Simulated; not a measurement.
# MgSc2Br: one candidate of a structure search, part 2 of 4

Where does this trial cell of MgSc2Br go when cell and atoms are let free?

DFT PBE, scalar-relativistic, plane waves, PAW.

## 3. A loose first relaxation

File input.yaml:

```yaml
crystal:
  lattice:
    - [2.21080845, -5.60090949, 0.0]
    - [2.21080845, 5.60090949, 0.0]
    - [0.0, 0.0, 7.66668483]
  atoms:
    - { symbol: Mg, position: [0.44206452, 0.55793548, 0.75] }
    - { symbol: Mg, position: [0.55793548, 0.44206452, 0.25] }
    - { symbol: Sc, position: [0.1649617, 0.8350383, 0.94344795] }
    - { symbol: Sc, position: [0.8350383, 0.1649617, 0.05655205] }
    - { symbol: Sc, position: [0.8350383, 0.1649617, 0.44344795] }
    - { symbol: Sc, position: [0.1649617, 0.8350383, 0.55655205] }
    - { symbol: Br, position: [0.71523177, 0.28476823, 0.75] }
    - { symbol: Br, position: [0.28476823, 0.71523177, 0.25] }
basis:
  ecutwfc: 420
kpoints:
  mp_grid: { grid: [4, 4, 2] }
hamiltonian:
  xc: pbe
scf:
  occupations: { method: gaussian, width: 0.1 }
  lower_state_search: "off"
output:
  forces: true
  stress: true
  eigenvalues: true
relax:
  adjacent_minimum: "off"
  f_tol: 0.04
  max_steps: 70
  cell: { stress_tol: 0.4 }
```

Command:

```sh
dft run input.yaml --threads 1 --pin off --max-ram 2560MiB --backend cpu --events-out ev --progress --plain --runs-dir out
```

The program printed:

```text
Warning: RAYON_NUM_THREADS=1 ignored (pool sized by the plan → 1); use --threads N
Engine: dft, aarch64-unknown-linux-gnu
Pseudopotentials: kind: paw
Pseudopotential: Mg, paw, valence charge 10, recommended cutoff 420 eV (normal), Mg.paw
Pseudopotential: Sc, paw, valence charge 11, recommended cutoff 420 eV (normal), Sc.paw
Pseudopotential: Br, paw, valence charge 7, recommended cutoff 420 eV (normal), Br.paw
Functional definition: PBE
  parameter kappa = 0.804
  parameter beta = 0.06672455060314922
  exchange = pbe_x(kappa = kappa, mu = beta*pi^2/3)
  correlation = pbe_c(beta = beta)
Crystal: 8 atoms, lattice volume = 189.866 Å³
Basis set: ecut = 420 eV, 3733 PW (Γ), exchange–correlation on 90×90×108 points (8 copies of the dense FFT grid, shifted against one another)
Bands: 47, of which v1, the nominal top of the filled ones, is band 39 counted from 1 (38 counted from 0)
Symmetry: 8 space group operations
Space group: Cmcm (ITA 63), of the structure as read, at distance tolerance 5.7e-5 Å
k-points: 14 of 32
Non-local potential: Mg, projectors of the file, l = 0: 3, l = 1: 2, l = 2: 1
Non-local potential: Sc, projectors of the file, l = 0: 3, l = 1: 2, l = 2: 3, l = 3: 1
Non-local potential: Br, projectors of the file, l = 0: 2, l = 1: 2, l = 2: 2
PAW form: soft (Blöchl's): semilocal exchange-correlation on the pseudo side does not see the compensation charge
PAW one-centre angular grid: Mg, 110 points (default); XC on 64 Gauss nodes
PAW one-centre angular grid: Sc, 590 points (default); XC on 64 Gauss nodes
PAW one-centre angular grid: Br, 110 points (default); XC on 64 Gauss nodes
Initial density: superposition of atomic densities (neutral atoms: chi_scale 0, normalization atom), corrected by the library's trained network
Initial wavefunctions: pseudopotential atomic-orbital guess
Functional: x = pbe(κ = 0.804, μ = 0.2195149727645171), c = pbe(β = 0.06672455060314922)
SCF iter   1: F=—  HF=-17957.423461 eV  |F-HF|=—  |Δ(HF+E_count)|=         —  Δρ=5.53e-3  dr2=1.19e-1  ethr=1.77e-3  ⟨swp⟩=7.6  Hψ=2878  notcnv=0
preconditioner: auto → Kerker (q_TF=auto, 2.352 Å⁻¹)  [metal: Δε(μ)=0.059 eV  Ē_g=4.746 eV  σ=0.100 eV  W_gap=0.30  n_scr=48 (ndim 8)  ℏωp=13.7 eV  f_vac=0.000  D(μ)=10.89/eV (n_scr^D=100)]
SCF iter   2: F=—  HF=-17957.410373 eV  |F-HF|=—  |Δ(HF+E_count)|=   1.31e-2  Δρ=2.90e-3  dr2=3.95e-2  ethr=1.53e-4  ⟨swp⟩=1.8  Hψ=814  notcnv=0
SCF iter   3: F=—  HF=-17957.402977 eV  |F-HF|=—  |Δ(HF+E_count)|=   7.40e-3  Δρ=7.99e-4  dr2=2.93e-3  ethr=5.06e-5  ⟨swp⟩=2.0  Hψ=816  notcnv=0
SCF iter   4: F=—  HF=-17957.402377 eV  |F-HF|=—  |Δ(HF+E_count)|=   5.99e-4  Δρ=1.96e-4  dr2=1.12e-4  ethr=3.75e-6  ⟨swp⟩=2.0  Hψ=879  notcnv=0
SCF iter   5: F=—  HF=-17957.402360 eV  |F-HF|=—  |Δ(HF+E_count)|=   1.73e-5  Δρ=5.02e-5  dr2=7.73e-6  ethr=1.44e-7  ⟨swp⟩=2.0  Hψ=942  notcnv=0
SCF iter   6: F=—  HF=-17957.402305 eV  |F-HF|=—  |Δ(HF+E_count)|=   5.52e-5  Δρ=1.36e-5  dr2=5.64e-7  ethr=9.91e-9  ⟨swp⟩=2.1  Hψ=946  notcnv=0
SCF iter   7: F=-17957.402305 eV  HF=-17957.402305 eV  |F-HF|=9.67e-9  |Δ(HF+E_count)|=   6.14e-8  Δρ=3.83e-6  dr2=3.19e-8  ethr=1.28e-10  ⟨swp⟩=12.3  Hψ=3084  notcnv=0
SCF 1 converged in 7 iterations: F = -17957.402305 eV  dr2 = 3.19e-8
relax step   1: F+E_penalty+E_count = -17957.40230458 eV  Δ(F+E_penalty+E_count) = +0.000e0 eV  max|allowed force component| = 1.724e0 eV/Å  Δτ_max = 0.0000 Å  P = +1.777 GPa  Ω = 189.866 Å³  (7 SCF iters, dr2 threshold 1.00e-7 eV, accepted)
Crystal: 8 atoms, lattice volume = 191.024 Å³
Basis set: ecut = 420 eV, 3741 PW (Γ), exchange–correlation on 90×90×108 points (8 copies of the dense FFT grid, shifted against one another)
Initial density: handed on by an earlier stage of this run
Initial wavefunctions: those handed on with the density
iter 1 solved again at ethr=2.32e-3 eV; its pass at ethr=3.10e-3 eV (dr2=1.81e0 eV) is discarded
SCF iter   1: F=—  HF=-17959.072259 eV  |F-HF|=—  |Δ(HF+E_count)|=         —  Δρ=1.66e-2  dr2=1.81e0  ethr=2.32e-3  ⟨swp⟩=1.1  Hψ=3731  notcnv=0
preconditioner: auto → Kerker (q_TF=auto, 2.350 Å⁻¹)  [metal: Δε(μ)=0.023 eV  Ē_g=4.659 eV  σ=0.100 eV  W_gap=0.13  n_scr=40 (ndim 8)  ℏωp=13.7 eV  f_vac=0.000  D(μ)=9.05/eV (n_scr^D=80)]
SCF iter   2: F=—  HF=-17958.806415 eV  |F-HF|=—  |Δ(HF+E_count)|=   2.66e-1  Δρ=8.95e-3  dr2=6.98e-1  ethr=2.32e-3  ⟨swp⟩=2.0  Hψ=750  notcnv=0
SCF iter   3: F=—  HF=-17958.652348 eV  |F-HF|=—  |Δ(HF+E_count)|=   1.54e-1  Δρ=1.60e-3  dr2=2.00e-2  ethr=8.95e-4  ⟨swp⟩=2.4  Hψ=899  notcnv=0  defer=7
SCF iter   4: F=—  HF=-17958.648481 eV  |F-HF|=—  |Δ(HF+E_count)|=   3.87e-3  Δρ=5.45e-4  dr2=9.91e-4  ethr=2.57e-5  ⟨swp⟩=2.0  Hψ=913  notcnv=0  defer=8
SCF iter   5: F=—  HF=-17958.648341 eV  |F-HF|=—  |Δ(HF+E_count)|=   1.40e-4  Δρ=1.75e-4  dr2=7.41e-5  ethr=1.27e-6  ⟨swp⟩=2.2  Hψ=968  notcnv=0  defer=8
SCF iter   6: F=—  HF=-17958.648428 eV  |F-HF|=—  |Δ(HF+E_count)|=   8.71e-5  Δρ=4.50e-5  dr2=5.50e-6  ethr=9.50e-8  ⟨swp⟩=2.2  Hψ=1061  notcnv=0  defer=8
SCF iter   7: F=-17958.648427 eV  HF=-17958.648427 eV  |F-HF|=7.22e-8  |Δ(HF+E_count)|=   6.96e-7  Δρ=1.16e-5  dr2=3.10e-7  ethr=1.03e-9  ⟨swp⟩=12.4  Hψ=3306  notcnv=0
SCF 2 converged in 7 iterations: F = -17958.648427 eV  dr2 = 3.10e-7
relax step   2: F+E_penalty+E_count = -17958.64842711 eV  Δ(F+E_penalty+E_count) = -1.246e0 eV  max|allowed force component| = 9.007e-1 eV/Å  Δτ_max = 0.1970 Å  P = -1.315 GPa  Ω = 191.024 Å³  energy of the carried Pulay correction = -1.277e-4 eV  (7 SCF iters, dr2 threshold 8.00e-7 eV, accepted)
Crystal: 8 atoms, lattice volume = 183.264 Å³
Basis set: ecut = 420 eV, 3541 PW (Γ), exchange–correlation on 90×90×108 points (8 copies of the dense FFT grid, shifted against one another)
iter 1 solved again at ethr=2.12e-3 eV; its pass at ethr=3.10e-3 eV (dr2=1.65e0 eV) is discarded
SCF iter   1: F=—  HF=-17959.749545 eV  |F-HF|=—  |Δ(HF+E_count)|=         —  Δρ=1.55e-2  dr2=1.66e0  ethr=2.12e-3  ⟨swp⟩=1.0  Hψ=3381  notcnv=0
preconditioner: auto → Kerker (q_TF=auto, 2.366 Å⁻¹)  [metal: Δε(μ)=0.057 eV  Ē_g=4.620 eV  σ=0.100 eV  W_gap=0.31  n_scr=40 (ndim 8)  ℏωp=14.0 eV  f_vac=0.000  D(μ)=7.65/eV (n_scr^D=58)]
SCF iter   2: F=—  HF=-17959.506894 eV  |F-HF|=—  |Δ(HF+E_count)|=   2.43e-1  Δρ=9.07e-3  dr2=7.02e-1  ethr=2.12e-3  ⟨swp⟩=1.9  Hψ=690  notcnv=0
SCF iter   3: F=—  HF=-17959.338734 eV  |F-HF|=—  |Δ(HF+E_count)|=   1.68e-1  Δρ=1.75e-3  dr2=1.56e-2  ethr=9.00e-4  ⟨swp⟩=2.0  Hψ=898  notcnv=0  defer=9
SCF iter   4: F=—  HF=-17959.336038 eV  |F-HF|=—  |Δ(HF+E_count)|=   2.70e-3  Δρ=6.19e-4  dr2=1.09e-3  ethr=2.00e-5  ⟨swp⟩=2.1  Hψ=1037  notcnv=0  defer=9
SCF iter   5: F=—  HF=-17959.335824 eV  |F-HF|=—  |Δ(HF+E_count)|=   2.14e-4  Δρ=1.57e-4  dr2=5.96e-5  ethr=1.40e-6  ⟨swp⟩=2.0  Hψ=1021  notcnv=0  defer=9
SCF iter   6: F=—  HF=-17959.335834 eV  |F-HF|=—  |Δ(HF+E_count)|=   9.90e-6  Δρ=4.12e-5  dr2=3.50e-6  ethr=7.64e-8  ⟨swp⟩=2.0  Hψ=1007  notcnv=0  defer=9
SCF iter   7: F=-17959.335834 eV  HF=-17959.335834 eV  |F-HF|=1.11e-7  |Δ(HF+E_count)|=   2.86e-7  Δρ=1.18e-5  dr2=3.71e-7  ethr=1.03e-9  ⟨swp⟩=11.9  Hψ=3242  notcnv=0
SCF 3 converged in 7 iterations: F = -17959.335834 eV  dr2 = 3.71e-7
relax step   3: F+E_penalty+E_count = -17959.33583385 eV  Δ(F+E_penalty+E_count) = -6.874e-1 eV  max|allowed force component| = 1.511e-1 eV/Å  Δτ_max = 0.1965 Å  P = -0.809 GPa  Ω = 183.264 Å³  energy of the carried Pulay correction = +7.487e-4 eV  (7 SCF iters, dr2 threshold 8.00e-7 eV, accepted)
[... 11 lines left out ...]
relax step   4: F+E_penalty+E_count = -17959.64929129 eV  Δ(F+E_penalty+E_count) = -3.135e-1 eV  max|allowed force component| = 1.737e-1 eV/Å  Δτ_max = 0.0737 Å  P = -0.409 GPa  Ω = 180.223 Å³  energy of the carried Pulay correction = +1.106e-3 eV  (6 SCF iters, dr2 threshold 8.00e-7 eV, accepted)
[... 12 lines left out ...]
relax step   5: F+E_penalty+E_count = -17959.90286061 eV  Δ(F+E_penalty+E_count) = -2.536e-1 eV  max|allowed force component| = 1.266e-1 eV/Å  Δτ_max = 0.0667 Å  P = +0.021 GPa  Ω = 177.421 Å³  energy of the carried Pulay correction = +1.442e-3 eV  (7 SCF iters, dr2 threshold 8.00e-7 eV, accepted)
[... 12 lines left out ...]
relax step   6: F+E_penalty+E_count = -17960.04253591 eV  Δ(F+E_penalty+E_count) = -1.397e-1 eV  max|allowed force component| = 1.074e-1 eV/Å  Δτ_max = 0.0828 Å  P = +0.921 GPa  Ω = 173.998 Å³  energy of the carried Pulay correction = +1.862e-3 eV  (7 SCF iters, dr2 threshold 8.00e-7 eV, accepted)
[... 11 lines left out ...]
relax step   7: F+E_penalty+E_count = -17960.08840432 eV  Δ(F+E_penalty+E_count) = -4.587e-2 eV  max|allowed force component| = 4.744e-2 eV/Å  Δτ_max = 0.0584 Å  P = +0.566 GPa  Ω = 175.927 Å³  energy of the carried Pulay correction = +1.624e-3 eV  (6 SCF iters, dr2 threshold 8.00e-7 eV, accepted)
[... 12 lines left out ...]
relax step   8: F+E_penalty+E_count = -17960.09378722 eV  Δ(F+E_penalty+E_count) = -5.383e-3 eV  max|allowed force component| = 3.499e-2 eV/Å  Δτ_max = 0.0229 Å  P = -0.151 GPa  Ω = 178.580 Å³  energy of the carried Pulay correction = +1.302e-3 eV  (6 SCF iters, dr2 threshold 8.00e-7 eV, accepted)
Basis set: ecut = 420 eV, 3443 PW (Γ), exchange–correlation on 90×90×120 points (8 copies of the dense FFT grid, shifted against one another)
Initial wavefunctions: pseudopotential atomic-orbital guess (no wavefunctions were taken with the density)
iter 1 solved again at ethr=1.16e-6 eV; its pass at ethr=3.10e-3 eV (dr2=9.03e-4 eV) is discarded
SCF iter   1: F=—  HF=-17960.096120 eV  |F-HF|=—  |Δ(HF+E_count)|=         —  Δρ=1.49e-4  dr2=3.96e-6  ethr=1.16e-6  ⟨swp⟩=4.6  Hψ=4635  notcnv=0
preconditioner: auto → Resta (q_TF=auto, 2.376 Å⁻¹)  ε∞=9.9  [insulator: Δε(μ)=0.099 eV  Ē_g=4.738 eV  σ=0.100 eV  W_gap=0.52  n_scr=42 (ndim 8)  ℏωp=14.2 eV  f_vac=0.000  D(μ)=4.21/eV (n_scr^D=26)  ε∞_Penn≈9.9]
SCF iter   2: F=—  HF=-17960.096117 eV  |F-HF|=—  |Δ(HF+E_count)|=   2.90e-6  Δρ=7.81e-5  dr2=1.11e-6  ethr=5.08e-9  ⟨swp⟩=2.9  Hψ=1309  notcnv=0
SCF iter   3: F=—  HF=-17960.096128 eV  |F-HF|=—  |Δ(HF+E_count)|=   1.03e-5  Δρ=5.34e-6  dr2=1.42e-8  ethr=1.43e-9  ⟨swp⟩=2.1  Hψ=1105  notcnv=0
iter 4 did not close the SCF: its close was put off for the readings that it lacked (scf_convergence_deferred on its scf_iter line)
SCF iter   4: F=-17960.096128 eV  HF=-17960.096128 eV  |F-HF|=2.26e-10  |Δ(HF+E_count)|=   2.56e-8  Δρ=8.89e-7  dr2=1.06e-9  ethr=1.82e-11  ⟨swp⟩=2.3  Hψ=1225  notcnv=0
iter 5 did not close the SCF: its close was put off for the readings that it lacked (scf_convergence_deferred on its scf_iter line)
SCF iter   5: F=-17960.096128 eV  HF=-17960.096128 eV  |F-HF|=1.46e-11  |Δ(HF+E_count)|=  4.11e-10  Δρ=2.49e-7  dr2=1.32e-10  ethr=1.36e-12  ⟨swp⟩=2.4  Hψ=995  notcnv=0
SCF iter   6: F=-17960.096128 eV  HF=-17960.096128 eV  |F-HF|=3.64e-12  |Δ(HF+E_count)|=  1.46e-11  Δρ=6.66e-8  dr2=1.15e-11  ethr=1.00e-12  ⟨swp⟩=4.6  Hψ=2068  notcnv=0
SCF 9 converged in 6 iterations: F = -17960.096128 eV  dr2 = 1.15e-11
relax step   9: F+E_penalty+E_count = -17960.09612764 eV  Δ(F+E_penalty+E_count) = -2.340e-3 eV  max|allowed force component| = 3.504e-2 eV/Å  Δτ_max = 0.0000 Å  P = -0.120 GPa  Ω = 178.580 Å³  stress off target by 3.45e-1 GPa  SCF on the basis re-selected at this cell (its energy is not comparable with the rows above)  (6 SCF iters)
basis re-selected at this cell: Δ(F+E_penalty+E_count) = -2.340e-3 eV, ΔP = +0.031 GPa vs the last step (what re-selecting the basis moved, of the pressure what is left beyond the Pulay correction that the steps carried, after the strain that the cell walked since its last selection, with what the two solves' SCF thresholds leave and, on support functions, any second-order correction that the steps lacked; it is no measure of the basis error at this ecutwfc). The dense FFT grid was sized anew with the basis: this SCF ran on 45×45×60 points, the steps before it on 45×45×54, so part of this shift can come from that change (see relax.cell in the input reference). This SCF's stress stands 3.45e-1 GPa from its target on what of the cell is left free (relax.cell.stress_tol is 4.00e-1 GPa) and its largest allowed force component is 3.50e-2 eV/Å (relax.f_tol is 4.00e-2 eV/Å): within both
SCF converged after 6 iterations
Free energy (F): -17960.096128 eV
Harris-Foulkes:  -17960.096128 eV  (|F-HF|=3.64e-12)
Internal energy: -17960.075075 eV  (E = F + TS)
E sigma→0 (E₀):  -17960.085601 eV
Entropy (-TS):   -0.021053 eV (-2.632 meV/atom)
Fermi energy:    9.301825 eV
--- Per-component energies (eV) ---
  E_band       = -1335.754777
  E_kinetic    = 1465.810420
  E_local      = -6887.026338  (includes V_loc(G=0)·N_el)
  E_nonlocal   = 667.964292
  E_hartree    = 2382.343951
  E_xc         = -1005.017519
  E_vxc        = -800.070744  (∫ρ·V_xc dr)
  E_paw        = -8902.404135  (= ΣΔE_a)
  E_vpaw       = -547.120418  (= ΣTr[D̂ρ^β])
  E_aug_tail   = 0.000033  (compensation charges beyond the density's cutoff)
  E_ewald      = -5681.745778
  E_smearing   = -0.021053  (= −TS)
  E_closure    = 0.000000  (closes the sum)
  Σ components = -17960.096128   (vs F -17960.096128, Δ=0.00e0)
--- Forces (eV/Å), atoms counted from 1 ---
  atom   1  Mg     0.00000000     0.02401526     0.00000000
  atom   2  Mg     0.00000000    -0.02401526     0.00000000
  atom   3  Sc     0.00000000     0.03503964     0.01449259
  atom   4  Sc     0.00000000    -0.03503964    -0.01449259
  atom   5  Sc     0.00000000    -0.03503964     0.01449259
  atom   6  Sc     0.00000000     0.03503964    -0.01449259
  atom   7  Br     0.00000000    -0.02213241     0.00000000
  atom   8  Br     0.00000000     0.02213241     0.00000000
  max |Σ_I F_I| component: 2.08e-17 eV/Å
--- Stress (GPa, compression-positive) ---
       -0.344957       0.000000       0.000000
        0.000000       0.074938       0.000000
        0.000000       0.000000      -0.091322
  P = ⅓ Tr σ = -0.1204 GPa (-1.204 kbar)
--- Band table (eV; the first three rows and the last of 14) ---
  k-point 0: bands = ["-66.4797", "-66.4797", "-40.4936", "-40.4920", "-40.4561", "-40.4546", "-33.2873", "-33.2873", "-33.2152", "-33.2152", "-33.1996", "-33.1995", "-19.2764", "-19.2585", "-19.2436", "-19.2325", "-19.2104", "-19.1878", "-19.0503", "-19.0467", "-19.0075", "-19.0045", "-18.9516", "-18.9492", "-8.7081", "-8.6091", "1.9568", "2.4441", "2.7871", "2.8582", "4.3908", "4.4790", "4.7812", "6.0185", "7.4893", "8.1549", "8.5021", "8.8603", "9.7088", "10.1367", "10.2357", "10.5053", "10.5751", "10.7250", "10.7392", "10.7716", "10.9446"]
  k-point 1: bands = ["-66.4797", "-66.4797", "-40.4928", "-40.4928", "-40.4554", "-40.4554", "-33.2873", "-33.2873", "-33.2152", "-33.2152", "-33.1996", "-33.1996", "-19.2648", "-19.2648", "-19.2427", "-19.2427", "-19.1971", "-19.1971", "-19.0486", "-19.0486", "-19.0059", "-19.0059", "-18.9504", "-18.9504", "-8.6588", "-8.6588", "2.2932", "2.2932", "2.6453", "2.6453", "4.4346", "4.4346", "5.4861", "5.4861", "7.7062", "7.7062", "8.9057", "8.9057", "9.6143", "9.6143", "10.3473", "10.3473", "10.6676", "10.6676", "10.9185", "10.9185", "10.9357"]
  k-point 2: bands = ["-66.4796", "-66.4796", "-40.4852", "-40.4836", "-40.4571", "-40.4556", "-33.2871", "-33.2871", "-33.2177", "-33.2177", "-33.1994", "-33.1993", "-19.2632", "-19.2393", "-19.2321", "-19.2140", "-19.1996", "-19.1830", "-19.1118", "-19.1056", "-19.0525", "-19.0469", "-18.9655", "-18.9628", "-8.5301", "-8.4635", "2.3352", "2.6569", "2.7873", "2.8722", "2.9892", "3.1135", "5.8963", "6.7544", "7.5716", "8.5133", "9.0015", "9.0050", "9.4380", "9.6425", "9.8051", "10.1925", "10.3279", "10.4239", "10.5300", "10.6777", "10.7167"]
  k-point 13: bands = ["-66.4797", "-66.4797", "-40.4795", "-40.4795", "-40.4687", "-40.4687", "-33.2873", "-33.2873", "-33.2152", "-33.2152", "-33.1996", "-33.1996", "-19.2631", "-19.2631", "-19.2151", "-19.2151", "-19.1142", "-19.1142", "-19.0655", "-19.0655", "-19.0612", "-19.0612", "-18.9932", "-18.9932", "-8.6513", "-8.6513", "2.1438", "2.1438", "2.4257", "2.4257", "4.4287", "4.4287", "6.6837", "6.6837", "8.1361", "8.1361", "8.7373", "8.7373", "9.0313", "9.0313", "9.8857", "9.8857", "10.2740", "10.2740", "10.4382", "10.4382", "11.1328"]
--- Relaxed structure (8 steps of the walk, 8 accepted, 1 SCFs on fresh bases) ---
  F+E_penalty+E_count = -17960.09612764 eV   max|allowed force component| = 3.504e-2 eV/Å   (the final SCF, on the basis selected at the relaxed cell)
  cell:  # Å, volume = 178.5800 Å³
    - [1.7688107270085616, -5.774599786382492, 0.0]
    - [1.7688107270085616, 5.774599786382492, 0.0]
    - [0.0, 0.0, 8.741773882208873]
  atoms:
    - { symbol: Mg, position: [0.4538087968403611, 0.5461912031596391, 0.7500000000000001] }
    - { symbol: Mg, position: [0.5461912031596391, 0.4538087968403611, 0.25] }
    - { symbol: Sc, position: [0.13569955594563, 0.8643004440543702, 0.9695713588630566] }
    - { symbol: Sc, position: [0.8643004440543702, 0.13569955594563, 0.030428641136943376] }
    - { symbol: Sc, position: [0.8643004440543702, 0.13569955594563, 0.46957135886305673] }
    - { symbol: Sc, position: [0.13569955594563, 0.8643004440543702, 0.5304286411369437] }
    - { symbol: Br, position: [0.7225257658829692, 0.277474234117031, 0.7500000000000001] }
    - { symbol: Br, position: [0.277474234117031, 0.7225257658829692, 0.25] }
```

It took 2.5 min on 1 thread of Arm Neoverse N1, shared host; peak memory 0.5 GiB.

The steps of the relaxation:

```
step  E - E(step 1) (eV/cell)  largest force component (eV/Å)  pressure (GPa)  volume (Å³)
   1                   0.0000                          1.7236            1.78       189.87
   2                  -1.2461                          0.9007           -1.32       191.02
   3                  -1.9335                          0.1511           -0.81       183.26
   4                  -2.2470                          0.1737           -0.41       180.22
   5                  -2.5006                          0.1266            0.02       177.42
   6                  -2.6402                          0.1074            0.92       174.00
   7                  -2.6861                          0.0474            0.57       175.93
   8                  -2.6915                          0.0350           -0.15       178.58
   9                  -2.6938                          0.0350           -0.12       178.58
```

Step 1 is the start. Step 9 repeats the geometry before it on a plane-wave basis chosen anew for that cell, so its energy need not be comparable with the rows above.

Lengths and angles in the start's conventional setting:

|  | before | after | change |
| --- | --- | --- | --- |
| a (Å) | 4.422 | 3.538 | -20.0 % |
| b (Å) | 11.202 | 11.549 | +3.1 % |
| c (Å) | 7.667 | 8.742 | +14.0 % |
| volume (Å³/atom) | 23.73 | 22.32 | -5.9 % |
| shortest distance (Å) | 2.706 | 2.796 | +3.3 % |
| space group (0.01 Å) | Cmcm | Cmcm | same |

Forces and stress were held to the start's 8 operations: a distortion of lower symmetry was not tested.

## 4. Coarse relaxation, continued

The end of the coarse run is made exact in the group found at a tolerance of 0.06 Å and reduced to its primitive cell.

File input.yaml:

```yaml
crystal:
  lattice:
    - [1.768810727, -5.7745997864, 0.0]
    - [1.768810727, 5.7745997864, 0.0]
    - [0.0, 0.0, 8.7417738822]
  atoms:
    - { symbol: Mg, position: [0.4538087968, 0.5461912032, 0.25] }
    - { symbol: Mg, position: [0.5461912032, 0.4538087968, 0.75] }
    - { symbol: Sc, position: [0.1356995559, 0.8643004441, 0.4695713589] }
    - { symbol: Sc, position: [0.8643004441, 0.1356995559, 0.5304286411] }
    - { symbol: Sc, position: [0.8643004441, 0.1356995559, 0.9695713589] }
    - { symbol: Sc, position: [0.1356995559, 0.8643004441, 0.0304286411] }
    - { symbol: Br, position: [0.7225257659, 0.2774742341, 0.25] }
    - { symbol: Br, position: [0.2774742341, 0.7225257659, 0.75] }
basis:
  ecutwfc: 420
kpoints:
  mp_grid: { grid: [6, 6, 2] }
hamiltonian:
  xc: pbe
scf:
  occupations: { method: gaussian, width: 0.1 }
  lower_state_search: "off"
output:
  forces: true
  stress: true
  eigenvalues: true
relax:
  adjacent_minimum: "off"
  f_tol: 0.04
  max_steps: 70
  cell: { stress_tol: 0.4 }
```

Command:

```sh
dft run input.yaml --threads 1 --pin off --max-ram 2560MiB --backend cpu --events-out ev --progress --plain --runs-dir out
```

The program printed (excerpt; [...] marks lines left out):

```text
[...]
relax step   4: F+E_penalty+E_count = -17960.16236380 eV  Δ(F+E_penalty+E_count) = +1.278e-4 eV  max|allowed force component| = 1.693e-2 eV/Å  Δτ_max = 0.0000 Å  P = +0.016 GPa  Ω = 177.440 Å³  stress off target by 4.61e-2 GPa  SCF on the basis re-selected at this cell (its energy is not [...]
SCF converged after 6 iterations
Free energy (F): -17960.162364 eV
[...]
E sigma→0 (E₀):  -17960.153147 eV
[...]
    - { symbol: Sc, position: [0.1338123601342851, 0.8661876398657147, 0.4704348905360414] }
    - { symbol: Sc, position: [0.8661876398657147, 0.1338123601342851, 0.5295651094639587] }
    - { symbol: Sc, position: [0.8661876398657147, 0.1338123601342851, 0.9704348905360415] }
    - { symbol: Sc, position: [0.1338123601342851, 0.8661876398657147, 0.029565109463958607] }
    - { symbol: Br, position: [0.7245595941930818, 0.27544040580691825, 0.25] }
    - { symbol: Br, position: [0.27544040580691825, 0.7245595941930818, 0.75] }
```

Wall time 1.7 min (1 thread of Arm Neoverse N1, shared host); peak memory 0.54 GiB.

(Part 2 of 4 ends here.)
